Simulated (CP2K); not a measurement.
# PM3 run of AsH3 (arsine)

Aim: the vertical ionisation energy of AsH3 (arsine) at PM3, from 2 runs. 

The calculation is run with CP2K 2026.2.

8 further runs of the same task are left out: 5 that didn't finish, 3 set aside as unsound or not needed.

**Measured values to compare with.**

NIST CCCBDB quotes, for the gas: dipole moment 0.2 D.

The results are compared with them further down.

### Step 1. The molecule

AsH3 has 4 atoms, charge 0, and is taken as a singlet. SMILES: `[AsH3]`. Geometry: relaxed at PBE0-D4/def2-TZVP.

Bond lengths: As1–H2 1.521 Å, As1–H3 1.522 Å, As1–H4 1.522 Å. Angles: H2–As1–H3 92.0°, H2–As1–H4 91.9°, H3–As1–H4 92.0°.

### Step 2. The energy at PM3

Contents of molecule.pdb:

```
HETATM    1 As   MOL A   1      -0.216   0.488  -0.346  1.00  0.00          AS
HETATM    2 H    MOL A   1       0.350   0.630   1.059  1.00  0.00           H
HETATM    3 H    MOL A   1      -1.068  -0.706   0.061  1.00  0.00           H
HETATM    4 H    MOL A   1       0.934  -0.412  -0.774  1.00  0.00           H
END
```

Contents of job.inp:

```
&FORCE_EVAL
  METHOD QUICKSTEP
  &DFT
    CHARGE 0
    MULTIPLICITY 1
    ! Quickstep
    &QS
      METHOD PM3
      EPS_DEFAULT 1.0E-10
      &SE
        &COULOMB
          CUTOFF [angstrom] 50
          RC_RANGE [angstrom] 0
        &END COULOMB
        &EXCHANGE
          CUTOFF [angstrom] 50
          RC_RANGE [angstrom] 0
        &END EXCHANGE
      &END SE
    &END QS
    ! isolated system
    &POISSON
      PERIODIC NONE
      POISSON_SOLVER ANALYTIC
    &END POISSON
    &SCF
      SCF_GUESS ATOMIC
      EPS_SCF 1.0E-06
      MAX_SCF 150
      &DIAGONALIZATION
        ALGORITHM STANDARD
      &END DIAGONALIZATION
      &MIXING
        METHOD DIRECT_P_MIXING
        ALPHA 0.4
      &END MIXING
    &END SCF
    &PRINT
      &MOMENTS
        PERIODIC F
        REFERENCE COM
        MAX_MOMENT 1
      &END MOMENTS
      &MO ON
        ENERGIES T
        OCCUPATION_NUMBERS T
        NDIGITS 6
        &EACH
          QS_SCF 0
        &END EACH
        ADD_LAST NUMERIC
      &END MO
      &HIRSHFELD OFF
      &END HIRSHFELD
    &END PRINT
  &END DFT
  &SUBSYS
    &CELL
      ABC [angstrom] 14 13.3 13.8
      PERIODIC NONE
    &END CELL
    &TOPOLOGY
      COORD_FILE_NAME molecule.pdb
      COORD_FILE_FORMAT PDB
      CONN_FILE_FORMAT OFF
      &CENTER_COORDINATES
      &END CENTER_COORDINATES
    &END TOPOLOGY
  &END SUBSYS
&END FORCE_EVAL

&GLOBAL
  PROJECT job
  RUN_TYPE ENERGY
  PRINT_LEVEL MEDIUM
&END GLOBAL
```

The run is started by

```sh
$ OMP_NUM_THREADS=1 cp2k.psmp -i job.inp > job.out 2>&1
```

What it wrote:

```text
CP2K| version string:                                       CP2K version 2026.2
[...]
 GLOBAL| Method name                                                        CP2K
[...]
 GLOBAL| Run type                                                         ENERGY
[...]
                             - Atoms:                                          4
[...]
                             - Spherical basis functions:                      7
[...]
 Number of electrons:                                                          8
[...]
     1 P_Mix/Diag. 0.40E+00    0.0     0.84884111        -4.8057050386 -4.81E+00
[...]
    13 DIIS/Diag.  0.47E-07    0.0     0.00000013        -6.2918064192 -1.93E-12
  *** SCF run converged in    13 steps ***
  Core-core repulsion energy [eV]:                            130.78853404397955
  Core Hamiltonian energy [eV]:                              -233.95724575792377
  Two-electron integral energy [eV]:                         -136.08009582267186
  Electronic energy [eV]:                                    -301.99729366925970
  Total energy [eV]:                                         -171.20875962528015
  Atomic reference energy [eV]:                               171.76587062832243
  Heat of formation [kcal/mol]:                                12.84728595122214
[...]
 SE_DIPOLE| Moment [Debye]         -0.22693491       0.51215701      -0.36381760
 SE_DIPOLE| Derivative [a.u.]       0.00000000       0.00000000       0.00000000
 ENERGY| Total FORCE_EVAL ( QS ) energy [hartree]             -6.291806419247186
[...]
```

Wall time 0.2 s (1 thread of Arm Neoverse V2, shared host).

### Step 3. The doublet cation, same level

molecule.pdb is that of step 2.

Contents of qs.inp:

```
&GLOBAL
  PROJECT qs
  RUN_TYPE ENERGY
  PRINT_LEVEL MEDIUM
&END GLOBAL

&FORCE_EVAL
  METHOD QS
  &DFT
    CHARGE 1
    MULTIPLICITY 2
    UNRESTRICTED_KOHN_SHAM T
    &QS
      METHOD PM3
      EPS_DEFAULT 1.0E-10
      &SE
        &COULOMB
          CUTOFF [angstrom] 50
          RC_RANGE [angstrom] 0
        &END COULOMB
        &EXCHANGE
          CUTOFF [angstrom] 50
          RC_RANGE [angstrom] 0
        &END EXCHANGE
      &END SE
    &END QS
    &POISSON
      PERIODIC NONE
      POISSON_SOLVER ANALYTIC
    &END POISSON
    &SCF
      SCF_GUESS ATOMIC
      EPS_SCF 1.0E-06
      MAX_SCF 150
      &DIAGONALIZATION
        ALGORITHM STANDARD
      &END DIAGONALIZATION
      &MIXING
        METHOD DIRECT_P_MIXING
        ALPHA 0.4
      &END MIXING
    &END SCF
    &PRINT
      &MOMENTS
        PERIODIC F
        REFERENCE COM
        MAX_MOMENT 1
      &END MOMENTS
      &MO ON
        ENERGIES T
        OCCUPATION_NUMBERS T
        NDIGITS 6
        &EACH
          QS_SCF 0
        &END EACH
        ADD_LAST NUMERIC
      &END MO
      &HIRSHFELD OFF
      &END HIRSHFELD
    &END PRINT
  &END DFT
  &SUBSYS
    &CELL
      ABC [angstrom] 14 13.3 13.8
      PERIODIC NONE
    &END CELL
    &TOPOLOGY
      COORD_FILE_NAME molecule.pdb
      COORD_FILE_FORMAT PDB
      CONN_FILE_FORMAT OFF
      &CENTER_COORDINATES
      &END CENTER_COORDINATES
    &END TOPOLOGY
  &END SUBSYS
&END FORCE_EVAL
```

The run is started by

```sh
$ OMP_NUM_THREADS=1 cp2k.psmp qs.inp > qs.out
```

What it wrote:

```text
CP2K| version string:                                       CP2K version 2026.2
[...]
 GLOBAL| Method name                                                        CP2K
[...]
 GLOBAL| Run type                                                         ENERGY
[...]
                             - Atoms:                                          4
[...]
                             - Spherical basis functions:                      7
[...]
 Number of electrons:                                                          4
[...]
     1 P_Mix/Diag. 0.40E+00    0.0     0.42942944        -4.4312393919 -4.43E+00
[...]
    18 DIIS/Diag.  0.38E-06    0.0     0.00000060        -5.9264195347 -1.07E-11
  *** SCF run converged in    18 steps ***
  Core-core repulsion energy [eV]:                            130.78853404397955
  Core Hamiltonian energy [eV]:                              -201.89464654102125
  Two-electron integral energy [eV]:                         -180.31992871147020
  Electronic energy [eV]:                                    -292.05461089675634
  Total energy [eV]:                                         -161.26607685277676
  Atomic reference energy [eV]:                               171.76587062832243
  Heat of formation [kcal/mol]:                               242.13101577004147
[...]
 SE_DIPOLE| Moment [Debye]          0.15838801      -0.35641382       0.25312029
 SE_DIPOLE| Derivative [a.u.]       0.00000000       0.00000000       0.00000000
 ENERGY| Total FORCE_EVAL ( QS ) energy [hartree]             -5.926419534665504
[...]
```

It took 0.22 s on 1 thread of Arm Neoverse V2, shared host.

### Step 4. Outcome

At PM3:

| quantity | value |
| --- | --- |
| singlet AsH3: total energy | -6.29181 Eh |
| singlet AsH3: dipole moment | 0.67 D |
| singlet AsH3: HOMO energy | -10.03 eV |
| singlet AsH3: heat of formation | 12.8 kcal/mol |
| doublet cation: total energy | -5.92642 Eh |
| doublet cation: HOMO energy (highest over α and β) | -17.85 eV |
| doublet cation: heat of formation | 242.1 kcal/mol |
| vertical ionisation energy (to the doublet cation) | 9.943 eV |

Removing an electron at fixed nuclei costs 9.94 eV (229 kcal/mol). Experiment gives 0.20 D for the dipole moment (NIST CCCBDB), so the computed value is 0.47 D (234 %) too high.
